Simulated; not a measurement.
# YGe2Ru2: other elements on the same sites, part 2 of 3

Aim: put other elements on the sites of YGe2Ru2 (Y → Sb), relax each crystal within the symmetry of the start, and see how size, gap and stability follow.

DFT r2SCAN, scalar-relativistic, plane waves, PAW.

## (4) Coarse relaxation (Ge2SbRu2)

input.yaml reads:

```yaml
crystal:
  lattice:
    - [-2.0185978874, 2.0185978874, 4.6629571491]
    - [2.0185978874, -2.0185978874, 4.6629571491]
    - [2.0185978874, 2.0185978874, -4.6629571491]
  atoms:
    - { symbol: Sb, position: [0.0, 0.0, 0.0] }
    - { symbol: Ge, position: [0.3687077557, 0.3687077557, 0.0] }
    - { symbol: Ge, position: [0.6312922443, 0.6312922443, 0.0] }
    - { symbol: Ru, position: [0.75, 0.25, 0.5] }
    - { symbol: Ru, position: [0.25, 0.75, 0.5] }
basis:
  ecutwfc: 500
kpoints:
  mp_grid: { grid: [8, 8, 8] }
hamiltonian:
  xc: r2scan
scf:
  occupations: { method: gaussian, width: 0.1 }
output:
  forces: true
  stress: true
  eigenvalues: true
relax:
  adjacent_minimum: "off"
  f_tol: 0.05
  max_steps: 60
  cell: { stress_tol: 0.5 }
```

Command:

```console
> dft run input.yaml --threads 1 --pin off --max-ram 2560MiB --backend cpu --events-out ev --progress --plain --runs-dir out
```

The program printed:

```text
Warning: RAYON_NUM_THREADS=1 ignored (pool sized by the plan → 1); use --threads N
Engine: dft, x86_64-unknown-linux-gnu
Pseudopotentials: kind: paw
Pseudopotential: Sb, paw, valence charge 15, recommended cutoff 500 eV (meta_gga), Sb.paw
Pseudopotential: Ge, paw, valence charge 14, recommended cutoff 500 eV (meta_gga), Ge.paw
Pseudopotential: Ru, paw, valence charge 16, recommended cutoff 500 eV (meta_gga), Ru.paw
Functional definition: r2SCAN
  parameter k0 = 0.174
  parameter k1 = 0.065
  parameter a1 = 4.9479
  exchange = r2scan_x(k0 = k0, k1 = k1, a1 = a1)
  correlation = r2scan_c
Crystal: 5 atoms, lattice volume = 76.001 Å³
Basis set: ecut = 500 eV, 1929 PW (Γ), exchange–correlation on 160×160×160 points (64 copies of the dense FFT grid, shifted against one another)
Bands: 45, of which v1, the nominal top of the filled ones, is band 38 counted from 1 (37 counted from 0)
Symmetry: 16 space group operations
Space group: I4/mmm (ITA 139), of the structure as read, at distance tolerance 4.2e-5 Å
k-points: 59 of 512
Non-local potential: Sb, projectors of the file, l = 0: 2, l = 1: 2, l = 2: 2, l = 3: 2
Non-local potential: Ge, projectors of the file, l = 0: 2, l = 1: 2, l = 2: 3, l = 3: 1
Non-local potential: Ru, projectors of the file, l = 0: 3, l = 1: 2, l = 2: 2, l = 3: 1
PAW form: soft (Blöchl's): semilocal exchange-correlation on the pseudo side does not see the compensation charge
PAW frozen core: Sb, regenerated for the run's functional (the file was generated under x = pbe(κ = 0.804, μ = 0.2195149727645171), c = pbe(β = 0.06672455060314922))
PAW frozen core: Ge, regenerated for the run's functional (the file was generated under x = pbe(κ = 0.804, μ = 0.2195149727645171), c = pbe(β = 0.06672455060314922))
PAW frozen core: Ru, regenerated for the run's functional (the file was generated under x = pbe(κ = 0.804, μ = 0.2195149727645171), c = pbe(β = 0.06672455060314922))
PAW one-centre angular grid: Sb, 590 points (default); XC on 160 Gauss nodes
PAW one-centre angular grid: Ge, 590 points (default); XC on 160 Gauss nodes
PAW one-centre angular grid: Ru, 590 points (default); XC on 160 Gauss nodes
Initial density: superposition of atomic densities (neutral atoms: chi_scale 0, normalization atom), corrected by the library's trained network
Initial wavefunctions: pseudopotential atomic-orbital guess
Functional: x = r2scan, c = r2scan; τ floored in thin density (d = 2e-4 eV/Å³)
SCF iter   1: F=—  HF=-26884.497977 eV  |F-HF|=—  |Δ(HF+E_count)|=         —  Δρ=1.13e-2  dr2=6.76e-2  dr2_τ=5.54e-2  ethr=1.77e-3  ⟨swp⟩=6.4  Hψ=9625  notcnv=0  defer=2
preconditioner: auto → Kerker (q_TF=auto, 2.722 Å⁻¹)  [metal: Δε(μ)=0.041 eV  Ē_g=19.705 eV  σ=0.100 eV  W_gap=0.23  n_scr=32 (ndim 8)  ℏωp=32.7 eV  f_vac=0.000  D(μ)=2.53/eV (n_scr^D=14)]
SCF iter   2: F=—  HF=-26884.558411 eV  |F-HF|=—  |Δ(HF+E_count)|=   6.04e-2  Δρ=5.85e-3  dr2=2.88e-2  dr2_τ=4.37e-4  ethr=9.02e-5  ⟨swp⟩=2.0  Hψ=4899  notcnv=0  defer=113
SCF iter   3: F=—  HF=-26884.557482 eV  |F-HF|=—  |Δ(HF+E_count)|=   9.29e-4  Δρ=2.79e-3  dr2=6.95e-3  dr2_τ=3.22e-4  ethr=3.84e-5  ⟨swp⟩=1.6  Hψ=3395  notcnv=0  defer=113
SCF iter   4: F=—  HF=-26884.556970 eV  |F-HF|=—  |Δ(HF+E_count)|=   5.12e-4  Δρ=8.10e-4  dr2=5.43e-4  dr2_τ=2.50e-5  ethr=9.27e-6  ⟨swp⟩=2.0  Hψ=3369  notcnv=0  defer=113
SCF iter   5: F=—  HF=-26884.557030 eV  |F-HF|=—  |Δ(HF+E_count)|=   5.95e-5  Δρ=3.05e-4  dr2=6.46e-5  dr2_τ=7.54e-6  ethr=7.24e-7  ⟨swp⟩=2.0  Hψ=4274  notcnv=0  defer=113
SCF iter   6: F=—  HF=-26884.557046 eV  |F-HF|=—  |Δ(HF+E_count)|=   1.60e-5  Δρ=1.18e-4  dr2=1.26e-5  dr2_τ=4.93e-7  ethr=8.62e-8  ⟨swp⟩=2.0  Hψ=3965  notcnv=0  defer=113
SCF iter   7: F=—  HF=-26884.557052 eV  |F-HF|=—  |Δ(HF+E_count)|=   6.51e-6  Δρ=3.45e-5  dr2=1.20e-6  dr2_τ=8.16e-8  ethr=1.68e-8  ⟨swp⟩=2.0  Hψ=4135  notcnv=0  defer=113
SCF iter   8: F=—  HF=-26884.557053 eV  |F-HF|=—  |Δ(HF+E_count)|=   4.50e-7  Δρ=1.19e-5  dr2=1.77e-7  dr2_τ=8.22e-9  ethr=1.60e-9  ⟨swp⟩=2.0  Hψ=4463  notcnv=0  defer=113
SCF iter   9: F=-26884.557053 eV  HF=-26884.557053 eV  |F-HF|=1.24e-9  |Δ(HF+E_count)|=   3.74e-8  Δρ=2.77e-6  dr2=7.34e-9  dr2_τ=9.79e-11  ethr=1.33e-10  ⟨swp⟩=8.7  Hψ=9739  notcnv=0
SCF 1 converged in 9 iterations: F = -26884.557053 eV  dr2 = 7.34e-9
relax step   1: F+E_penalty+E_count = -26884.55705267 eV  Δ(F+E_penalty+E_count) = +0.000e0 eV  max|allowed force component| = 2.448e0 eV/Å  Δτ_max = 0.0000 Å  P = +34.394 GPa  Ω = 76.001 Å³  (9 SCF iters, dr2 threshold 1.00e-7 eV, accepted)
Crystal: 5 atoms, lattice volume = 84.587 Å³
Basis set: ecut = 500 eV, 2169 PW (Γ), exchange–correlation on 160×160×160 points (64 copies of the dense FFT grid, shifted against one another)
Initial density: handed on by an earlier stage of this run
Initial wavefunctions: those handed on with the density
iter 1 solved again at ethr=1.43e-4 eV; its pass at ethr=3.10e-3 eV (dr2=1.07e-1 eV) is discarded
SCF iter   1: F=—  HF=-26884.851923 eV  |F-HF|=—  |Δ(HF+E_count)|=         —  Δρ=8.09e-3  dr2=1.08e-1  dr2_τ=7.87e-1  ethr=1.43e-4  ⟨swp⟩=1.1  Hψ=13991  notcnv=0
preconditioner: auto → Kerker (q_TF=auto, 2.674 Å⁻¹)  [metal: Δε(μ)=0.029 eV  Ē_g=18.889 eV  σ=0.100 eV  W_gap=0.16  n_scr=32 (ndim 8)  ℏωp=31.0 eV  f_vac=0.000  D(μ)=3.06/eV (n_scr^D=30)]
SCF iter   2: F=—  HF=-26885.853924 eV  |F-HF|=—  |Δ(HF+E_count)|=    1.00e0  Δρ=6.59e-3  dr2=9.63e-2  dr2_τ=2.87e-3  ethr=1.43e-4  ⟨swp⟩=2.1  Hψ=5315  notcnv=0
SCF iter   3: F=—  HF=-26885.843233 eV  |F-HF|=—  |Δ(HF+E_count)|=   1.07e-2  Δρ=2.97e-3  dr2=1.59e-2  dr2_τ=1.24e-3  ethr=1.28e-4  ⟨swp⟩=1.5  Hψ=2789  notcnv=0
SCF iter   4: F=—  HF=-26885.842209 eV  |F-HF|=—  |Δ(HF+E_count)|=   1.02e-3  Δρ=2.67e-3  dr2=7.82e-3  dr2_τ=3.66e-4  ethr=2.11e-5  ⟨swp⟩=2.1  Hψ=3457  notcnv=0
SCF iter   5: F=—  HF=-26885.841014 eV  |F-HF|=—  |Δ(HF+E_count)|=   1.20e-3  Δρ=4.49e-4  dr2=1.77e-4  dr2_τ=8.18e-6  ethr=1.04e-5  ⟨swp⟩=2.0  Hψ=3401  notcnv=0
SCF iter   6: F=—  HF=-26885.841045 eV  |F-HF|=—  |Δ(HF+E_count)|=   3.15e-5  Δρ=2.02e-4  dr2=4.18e-5  dr2_τ=1.81e-6  ethr=2.36e-7  ⟨swp⟩=2.1  Hψ=3504  notcnv=0
SCF iter   7: F=—  HF=-26885.841046 eV  |F-HF|=—  |Δ(HF+E_count)|=   8.53e-7  Δρ=1.17e-4  dr2=1.49e-5  dr2_τ=8.63e-7  ethr=5.57e-8  ⟨swp⟩=2.2  Hψ=4042  notcnv=0
SCF iter   8: F=—  HF=-26885.841045 eV  |F-HF|=—  |Δ(HF+E_count)|=   1.25e-6  Δρ=2.73e-5  dr2=3.60e-7  dr2_τ=3.61e-8  ethr=6.67e-10  ⟨swp⟩=6.9  Hψ=12991  notcnv=0
SCF iter   9: F=-26885.841044 eV  HF=-26885.841044 eV  |F-HF|=5.94e-9  |Δ(HF+E_count)|=   4.17e-7  Δρ=8.13e-6  dr2=7.16e-8  dr2_τ=2.10e-9  ethr=4.81e-10  ⟨swp⟩=4.5  Hψ=8877  notcnv=0
SCF 2 converged in 9 iterations: F = -26885.841044 eV  dr2 = 7.16e-8
relax step   2: F+E_penalty+E_count = -26885.84104439 eV  Δ(F+E_penalty+E_count) = -1.284e0 eV  max|allowed force component| = 5.205e-1 eV/Å  Δτ_max = 0.0136 Å  P = +7.018 GPa  Ω = 84.587 Å³  energy of the carried Pulay correction = -4.292e-3 eV  (9 SCF iters, dr2 threshold 5.00e-7 eV, accepted)
Crystal: 5 atoms, lattice volume = 86.669 Å³
Basis set: ecut = 500 eV, 2161 PW (Γ), exchange–correlation on 160×160×160 points (64 copies of the dense FFT grid, shifted against one another)
iter 1 solved again at ethr=4.02e-5 eV; its pass at ethr=3.10e-3 eV (dr2=3.02e-2 eV) is discarded
SCF iter   1: F=—  HF=-26885.841923 eV  |F-HF|=—  |Δ(HF+E_count)|=         —  Δρ=5.73e-3  dr2=3.10e-2  dr2_τ=1.90e-1  ethr=4.02e-5  ⟨swp⟩=2.0  Hψ=13945  notcnv=0
preconditioner: auto → Kerker (q_TF=auto, 2.663 Å⁻¹)  [metal: Δε(μ)=0.026 eV  Ē_g=18.796 eV  σ=0.100 eV  W_gap=0.15  n_scr=30 (ndim 8)  ℏωp=30.6 eV  f_vac=0.000  D(μ)=1.83/eV (n_scr^D=10)]
SCF iter   2: F=—  HF=-26886.024386 eV  |F-HF|=—  |Δ(HF+E_count)|=   1.82e-1  Δρ=3.30e-3  dr2=1.49e-2  dr2_τ=2.14e-4  ethr=4.02e-5  ⟨swp⟩=2.0  Hψ=5310  notcnv=0
SCF iter   3: F=—  HF=-26886.022783 eV  |F-HF|=—  |Δ(HF+E_count)|=   1.60e-3  Δρ=1.71e-3  dr2=3.69e-3  dr2_τ=4.16e-4  ethr=1.99e-5  ⟨swp⟩=2.0  Hψ=3161  notcnv=0
SCF iter   4: F=—  HF=-26886.022232 eV  |F-HF|=—  |Δ(HF+E_count)|=   5.51e-4  Δρ=5.19e-4  dr2=5.77e-4  dr2_τ=4.19e-5  ethr=4.92e-6  ⟨swp⟩=2.0  Hψ=3406  notcnv=0
SCF iter   5: F=—  HF=-26886.022169 eV  |F-HF|=—  |Δ(HF+E_count)|=   6.33e-5  Δρ=2.95e-4  dr2=7.88e-5  dr2_τ=2.26e-6  ethr=7.69e-7  ⟨swp⟩=2.3  Hψ=3926  notcnv=0
SCF iter   6: F=—  HF=-26886.022195 eV  |F-HF|=—  |Δ(HF+E_count)|=   2.66e-5  Δρ=1.33e-4  dr2=1.66e-5  dr2_τ=5.07e-7  ethr=1.05e-7  ⟨swp⟩=2.0  Hψ=4033  notcnv=0
SCF iter   7: F=—  HF=-26886.022192 eV  |F-HF|=—  |Δ(HF+E_count)|=   2.93e-6  Δρ=6.13e-5  dr2=4.72e-6  dr2_τ=9.33e-8  ethr=2.21e-8  ⟨swp⟩=2.0  Hψ=3476  notcnv=0
SCF iter   8: F=-26886.022194 eV  HF=-26886.022194 eV  |F-HF|=2.16e-8  |Δ(HF+E_count)|=   1.37e-6  Δρ=1.26e-5  dr2=1.04e-7  dr2_τ=7.09e-9  ethr=6.67e-10  ⟨swp⟩=3.4  Hψ=11392  notcnv=0
SCF 3 converged in 8 iterations: F = -26886.022194 eV  dr2 = 1.04e-7
relax step   3: F+E_penalty+E_count = -26886.02219376 eV  Δ(F+E_penalty+E_count) = -1.811e-1 eV  max|allowed force component| = 1.714e-1 eV/Å  Δτ_max = 0.0175 Å  P = +1.843 GPa  Ω = 86.669 Å³  energy of the carried Pulay correction = -5.265e-3 eV  (8 SCF iters, dr2 threshold 5.00e-7 eV, accepted)
Crystal: 5 atoms, lattice volume = 87.445 Å³
Basis set: ecut = 500 eV, 2177 PW (Γ), exchange–correlation on 160×160×160 points (64 copies of the dense FFT grid, shifted against one another)
iter 1 solved again at ethr=7.26e-7 eV; its pass at ethr=3.10e-3 eV (dr2=5.44e-4 eV) is discarded
SCF iter   1: F=—  HF=-26886.021442 eV  |F-HF|=—  |Δ(HF+E_count)|=         —  Δρ=7.00e-4  dr2=5.84e-4  dr2_τ=4.64e-3  ethr=7.26e-7  ⟨swp⟩=2.3  Hψ=11339  notcnv=0
preconditioner: auto → Kerker (q_TF=auto, 2.659 Å⁻¹)  [metal: Δε(μ)=0.032 eV  Ē_g=18.753 eV  σ=0.100 eV  W_gap=0.18  n_scr=30 (ndim 8)  ℏωp=30.5 eV  f_vac=0.000  D(μ)=1.84/eV (n_scr^D=10)]
SCF iter   2: F=—  HF=-26886.027947 eV  |F-HF|=—  |Δ(HF+E_count)|=   6.50e-3  Δρ=4.37e-4  dr2=3.90e-4  dr2_τ=2.09e-5  ethr=7.26e-7  ⟨swp⟩=2.0  Hψ=4869  notcnv=0
SCF iter   3: F=—  HF=-26886.027916 eV  |F-HF|=—  |Δ(HF+E_count)|=   3.10e-5  Δρ=2.43e-4  dr2=1.22e-4  dr2_τ=2.12e-6  ethr=5.20e-7  ⟨swp⟩=1.0  Hψ=2655  notcnv=0
SCF iter   4: F=—  HF=-26886.027902 eV  |F-HF|=—  |Δ(HF+E_count)|=   1.34e-5  Δρ=1.31e-4  dr2=2.06e-5  dr2_τ=7.64e-7  ethr=1.62e-7  ⟨swp⟩=2.0  Hψ=3369  notcnv=0
SCF iter   5: F=—  HF=-26886.027899 eV  |F-HF|=—  |Δ(HF+E_count)|=   3.66e-6  Δρ=4.87e-5  dr2=2.23e-6  dr2_τ=8.90e-8  ethr=2.75e-8  ⟨swp⟩=2.0  Hψ=3413  notcnv=0
SCF iter   6: F=-26886.027899 eV  HF=-26886.027899 eV  |F-HF|=1.58e-7  |Δ(HF+E_count)|=   4.83e-8  Δρ=1.38e-5  dr2=2.21e-7  dr2_τ=5.63e-9  ethr=6.67e-10  ⟨swp⟩=3.1  Hψ=10765  notcnv=0
SCF 4 converged in 6 iterations: F = -26886.027899 eV  dr2 = 2.21e-7
relax step   4: F+E_penalty+E_count = -26886.02789850 eV  Δ(F+E_penalty+E_count) = -5.705e-3 eV  max|allowed force component| = 3.804e-2 eV/Å  Δτ_max = 0.0019 Å  P = +0.329 GPa  Ω = 87.445 Å³  energy of the carried Pulay correction = -5.621e-3 eV  (6 SCF iters, dr2 threshold 5.00e-7 eV, accepted)
Basis set: ecut = 500 eV, 2177 PW (Γ), exchange–correlation on 180×180×180 points (64 copies of the dense FFT grid, shifted against one another)
Initial wavefunctions: pseudopotential atomic-orbital guess (no wavefunctions were taken with the density)
iter 1 solved again at ethr=1.55e-7 eV; its pass at ethr=3.10e-3 eV (dr2=1.16e-4 eV) is discarded
SCF iter   1: F=—  HF=-26886.032221 eV  |F-HF|=—  |Δ(HF+E_count)|=         —  Δρ=9.48e-4  dr2=4.04e-5  dr2_τ=2.27e-4  ethr=1.55e-7  ⟨swp⟩=3.8  Hψ=16919  notcnv=0
preconditioner: auto → Kerker (q_TF=auto, 2.659 Å⁻¹)  [metal: Δε(μ)=0.031 eV  Ē_g=18.758 eV  σ=0.100 eV  W_gap=0.17  n_scr=30 (ndim 8)  ℏωp=30.5 eV  f_vac=0.000  D(μ)=1.84/eV (n_scr^D=10)]
SCF iter   2: F=—  HF=-26886.034588 eV  |F-HF|=—  |Δ(HF+E_count)|=   2.37e-3  Δρ=4.89e-4  dr2=1.26e-5  dr2_τ=5.69e-5  ethr=5.38e-8  ⟨swp⟩=2.0  Hψ=4098  notcnv=0
SCF iter   3: F=—  HF=-26886.035490 eV  |F-HF|=—  |Δ(HF+E_count)|=   9.02e-4  Δρ=1.02e-4  dr2=7.09e-7  dr2_τ=2.32e-6  ethr=1.68e-8  ⟨swp⟩=3.0  Hψ=5083  notcnv=0
SCF iter   4: F=—  HF=-26886.035506 eV  |F-HF|=—  |Δ(HF+E_count)|=   1.55e-5  Δρ=1.51e-5  dr2=1.19e-7  dr2_τ=2.49e-8  ethr=9.45e-10  ⟨swp⟩=2.0  Hψ=4756  notcnv=0
SCF iter   5: F=—  HF=-26886.035506 eV  |F-HF|=—  |Δ(HF+E_count)|=   3.48e-7  Δρ=5.22e-6  dr2=2.47e-8  dr2_τ=5.74e-9  ethr=1.58e-10  ⟨swp⟩=2.0  Hψ=4098  notcnv=0
SCF iter   6: F=-26886.035506 eV  HF=-26886.035506 eV  |F-HF|=4.00e-10  |Δ(HF+E_count)|=   3.91e-9  Δρ=1.59e-6  dr2=1.93e-9  dr2_τ=9.55e-11  ethr=6.67e-12  ⟨swp⟩=3.0  Hψ=11432  notcnv=0
SCF 5 converged in 6 iterations: F = -26886.035506 eV  dr2 = 1.93e-9
relax step   5: F+E_penalty+E_count = -26886.03550600 eV  Δ(F+E_penalty+E_count) = -7.608e-3 eV  max|allowed force component| = 3.743e-2 eV/Å  Δτ_max = 0.0000 Å  P = +0.344 GPa  Ω = 87.445 Å³  stress off target by 3.71e-1 GPa  SCF on the basis re-selected at this cell (its energy is not comparable with the rows above)  (6 SCF iters)
basis re-selected at this cell: Δ(F+E_penalty+E_count) = -7.608e-3 eV, ΔP = +0.016 GPa vs the last step (what re-selecting the basis moved, of the pressure what is left beyond the Pulay correction that the steps carried, after the strain that the cell walked since its last selection, with what the two solves' SCF thresholds leave and, on support functions, any second-order correction that the steps lacked; it is no measure of the basis error at this ecutwfc). The dense FFT grid was sized anew with the basis: this SCF ran on 45×45×45 points, the steps before it on 40×40×40, so part of this shift can come from that change (see relax.cell in the input reference). This SCF's stress stands 3.71e-1 GPa from its target on what of the cell is left free (relax.cell.stress_tol is 5.00e-1 GPa) and its largest allowed force component is 3.74e-2 eV/Å (relax.f_tol is 5.00e-2 eV/Å): within both
SCF converged after 6 iterations
Free energy (F): -26886.035506 eV
Harris-Foulkes:  -26886.035506 eV  (|F-HF|=4.00e-10)
Internal energy: -26886.026299 eV  (E = F + TS)
E sigma→0 (E₀):  -26886.030903 eV
Entropy (-TS):   -0.009207 eV (-1.841 meV/atom)
Fermi energy:    15.364789 eV
--- Per-component energies (eV) ---
  E_band       = -587.706626
  E_kinetic    = 1464.622736
  E_local      = -8882.180504  (includes V_loc(G=0)·N_el)
  E_nonlocal   = 1894.365281
  E_hartree    = 3637.294749
  E_xc         = -635.631826
  E_vxc        = -775.123935  (∫ρ·V_xc dr)
  E_paw        = -15629.682787  (= ΣΔE_a)
  E_vpaw       = -1616.587929  (= ΣTr[D̂ρ^β])
  E_aug_tail   = 0.000227  (compensation charges beyond the density's cutoff)
  E_vtau       = 52.608011  (kinetic-family band-sum trace: ∫τ·v_τ [+ j·A + Jᵃ·Aᵃ] dr)
  E_ewald      = -8732.526770
  E_core_change = -2.287406  (= ΣΔE_core)
  E_smearing   = -0.009207  (= −TS)
  E_closure    = 0.000000  (closes the sum)
  Σ components = -26886.035506   (vs F -26886.035506, Δ=0.00e0)
--- Forces (eV/Å), atoms counted from 1 ---
  atom   1  Sb    -0.00000000     0.00000000    -0.00000000
  atom   2  Ge     0.00000000     0.00000000     0.03742562
  atom   3  Ge     0.00000000     0.00000000    -0.03742562
  atom   4  Ru    -0.00000000     0.00000000     0.00000000
  atom   5  Ru    -0.00000000    -0.00000000     0.00000000
  max |Σ_I F_I| component: 2.08e-17 eV/Å
--- Stress (GPa, compression-positive) ---
        0.370520      -0.000000      -0.000000
       -0.000000       0.370520       0.000000
        0.000000       0.000000       0.292427
  P = ⅓ Tr σ = 0.3445 GPa (3.445 kbar)
--- Band table (eV; the first three rows and the last of 59) ---
  k-point 0: bands = ["-59.0206", "-58.9980", "-28.4607", "-28.4607", "-28.3177", "-28.3177", "-28.1313", "-28.0994", "-14.8300", "-14.8161", "-14.8161", "-14.8047", "-14.7994", "-9.6157", "-9.5201", "-9.5201", "-9.5007", "-9.4910", "-9.4813", "-9.4539", "-9.4087", "-9.4087", "-9.3349", "2.4544", "6.9843", "8.0689", "10.1226", "10.3671", "10.3671", "11.3905", "11.7937", "13.4490", "13.4490", "14.6303", "14.7097", "15.6076", "15.6076", "16.1110", "16.1347", "16.8581", "16.8581", "18.6379", "18.8315", "18.9686", "18.9686"]
  k-point 1: bands = ["-59.0190", "-58.9996", "-28.4638", "-28.4379", "-28.3420", "-28.3157", "-28.1286", "-28.1016", "-14.8296", "-14.8164", "-14.8162", "-14.8050", "-14.7986", "-9.6161", "-9.5225", "-9.5220", "-9.4999", "-9.4900", "-9.4802", "-9.4545", "-9.4106", "-9.4099", "-9.3352", "2.7096", "7.0722", "7.4491", "9.9344", "10.4361", "11.3209", "11.5798", "11.9346", "13.0708", "13.4344", "14.3249", "14.5499", "14.6824", "15.3277", "15.5570", "16.0153", "16.7392", "16.7499", "18.3081", "19.1367", "19.6583", "20.3659"]
  k-point 2: bands = ["-59.0149", "-59.0035", "-28.4711", "-28.4002", "-28.3827", "-28.3108", "-28.1222", "-28.1067", "-14.8288", "-14.8170", "-14.8164", "-14.8057", "-14.7968", "-9.6171", "-9.5282", "-9.5258", "-9.4984", "-9.4874", "-9.4776", "-9.4560", "-9.4154", "-9.4129", "-9.3360", "3.4408", "6.4869", "7.2790", "10.5680", "10.5787", "11.1842", "11.3473", "11.8560", "13.1853", "13.2964", "13.6269", "14.2407", "14.2642", "14.4925", "15.0925", "15.4055", "16.6740", "16.9156", "18.3947", "20.2659", "20.9872", "22.8536"]
  k-point 58: bands = ["-59.0206", "-58.9980", "-28.4607", "-28.4607", "-28.3177", "-28.3177", "-28.1327", "-28.0985", "-14.8300", "-14.8166", "-14.8166", "-14.8046", "-14.8002", "-9.6164", "-9.5218", "-9.5218", "-9.5059", "-9.4861", "-9.4681", "-9.4671", "-9.4070", "-9.4070", "-9.3345", "3.8117", "5.0269", "6.3266", "11.7257", "11.7257", "11.7997", "11.7997", "11.8248", "12.1857", "12.9820", "13.7780", "13.7966", "13.7966", "14.7118", "15.9415", "16.1336", "19.5429", "19.7123", "19.7123", "20.3644", "21.2792", "21.2792"]
--- Relaxed structure (4 steps of the walk, 4 accepted, 1 SCFs on fresh bases) ---
  F+E_penalty+E_count = -26886.03550600 eV   max|allowed force component| = 3.743e-2 eV/Å   (the final SCF, on the basis selected at the relaxed cell)
  cell:  # Å, volume = 87.4455 Å³
    - [-2.1864214299946503, 2.1864214299946503, 4.573088232703727]
    - [2.1864214299946503, -2.1864214299946503, 4.573088232703727]
    - [2.1864214299946503, 2.1864214299946503, -4.573088232703727]
  atoms:
    - { symbol: Sb, position: [4.185249505993315e-20, 4.1852495059934575e-20, 3.7925193406398597e-34] }
    - { symbol: Ge, position: [0.36848807143358814, 0.36848807143358814, -7.151143634887665e-34] }
    - { symbol: Ge, position: [0.6315119285664119, 0.6315119285664119, 3.781054596963749e-34] }
    - { symbol: Ru, position: [0.7499999999999998, 0.25000000000000006, 0.4999999999999999] }
    - { symbol: Ru, position: [0.25000000000000006, 0.7499999999999998, 0.4999999999999999] }
```

Run time: 51 s. Hardware: 1 thread of AMD EPYC 9R45 (Zen 5), shared host; peak memory 1 GiB.

Step by step:

| step | energy from step 1 (eV/cell) | largest force component (eV/Å) | pressure (GPa) | volume (Å³) |
| --- | --- | --- | --- | --- |
| 1 | 0.0000 | 2.4477 | 34.39 | 76.00 |
| 2 | -1.2840 | 0.5205 | 7.02 | 84.59 |
| 3 | -1.4651 | 0.1714 | 1.84 | 86.67 |
| 4 | -1.4708 | 0.0380 | 0.33 | 87.45 |
| 5 | -1.4785 | 0.0374 | 0.34 | 87.45 |

Step 1 is the start. Step 5 repeats the geometry before it on a plane-wave basis chosen anew for that cell, so its energy need not be comparable with the rows above.

Lengths and angles in the start's conventional setting:

|  | before | after | change |
| --- | --- | --- | --- |
| a (Å) | 4.037 | 4.373 | +8.3 % |
| b (Å) | 4.037 | 4.373 | +8.3 % |
| c (Å) | 9.326 | 9.146 | -1.9 % |
| volume (Å³/atom) | 15.20 | 17.49 | +15.1 % |
| shortest distance (Å) | 2.302 | 2.406 | +4.5 % |
| space group (0.01 Å) | I4/mmm | I4/mmm | same |

Forces and stress were held to the start's 16 operations: a distortion of lower symmetry was not tested.

(Continued in part 3 of 3.)
